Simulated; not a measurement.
# The series with 36 electrons, Kr to Lv⁸⁰⁺

One table from this session's results is given with a row withheld; the runs are named, their logs left out.

The numbers are computed with a radial shooting solver on a logarithmic mesh, Libxc functionals (Dirac Kohn-Sham, BLYP, spin-unpolarised, spherical densities, point nucleus), except any that are marked as measured or tabulated.

## What is computed

- electrons: 36
- ions: Kr, Ru⁸⁺, Te¹⁶⁺, Nd²⁴⁺, Er³²⁺, Os⁴⁰⁺, Po⁴⁸⁺, U⁵⁶⁺, Fm⁶⁴⁺, Hs⁷²⁺, Lv⁸⁰⁺
- configuration: [Kr]

The outer shells:

[Kr]
```
[Ar] core
3d [↑↓][↑↓][↑↓][↑↓][↑↓]
4s [↑↓]
4p [↑↓][↑↓][↑↓]
```

The first run:

The run's settings:

```text
Z 36
configuration [Kr]
relativity Dirac
functional b88,lyp
spin unpolarised
j_filling energy
nucleus point
c 137.035999084
```

Run with:

```sh
> python run_ks.py task.json out
```

This one command runs every case of the session in turn.

Among the steps run: Kr; Ru⁸⁺; Te¹⁶⁺; Nd²⁴⁺; Er³²⁺; Os⁴⁰⁺; Po⁴⁸⁺; U⁵⁶⁺; Fm⁶⁴⁺; Hs⁷²⁺; Lv⁸⁰⁺.

One of the session's tables, all rows but one given; the rest of the session is left out.

| ion | E (hartree) | ε(3d3/2) (eV) | ε(3d5/2) (eV) | ε(4s1/2) (eV) | ε(4p1/2) (eV) |
| --- | --- | --- | --- | --- | --- |
| Kr | -2790.92818 | -82.037 | -80.734 | -22.928 | -9.528 |
| Ru⁸⁺ | -4515.97020 | -411.22 | -406.85 | -201.38 | -171.78 |
| Te¹⁶⁺ | -6702.99483 | -950.28 | -939.29 | -506.08 | -459.80 |
| Nd²⁴⁺ | -9372.6197 | -1691.0 | -1667.8 | -934.25 | -870.46 |
| Er³²⁺ | -12553.7677 | -2633.7 | -2590.1 | -1490.7 | -1408.2 |
| Os⁴⁰⁺ | ? | ? | ? | ? | ? |
| Po⁴⁸⁺ | -20620.7306 | -5134.8 | -5012.9 | -3024.1 | -2899.1 |
| U⁵⁶⁺ | -25633.6991 | -6701.0 | -6513.1 | -4029.0 | -3879.1 |
| Fm⁶⁴⁺ | -31432.4099 | -8483.8 | -8205.5 | -5221.8 | -5043.1 |
| Hs⁷²⁺ | -38185.2430 | -10488.3 | -10089.6 | -6638.4 | -6425.5 |
| Lv⁸⁰⁺ | -46183.2760 | -12718.9 | -12163.3 | -8339.1 | -8083.2 |

Q: Estimate the row for Os⁴⁰⁺ from the others.

The run gave: E (hartree): -16285.4513; ε(3d3/2) (eV): -3780.4; ε(3d5/2) (eV): -3705.2; ε(4s1/2) (eV): -2183.4; ε(4p1/2) (eV): -2080.7. In the column «E (hartree)» it lies between Po⁴⁸⁺ (-20620.7306) and Er³²⁺ (-12553.7677).

In words: From Kr to Lv⁸⁰⁺ the 4p3/2 level deepens by a factor 776 and shrinks by a factor 8.65. The order of these tabulated levels, which need not hold every outer shell, does not change along the series. The configuration is held, so it need not be the ground state of every ion.

Time and hardware: 11 timed runs behind this took 0.09 to 3.7 s of wall time each (median 0.1 s), on one thread of AMD EPYC 7R43. The hosts were shared with other jobs, which can slow a run.
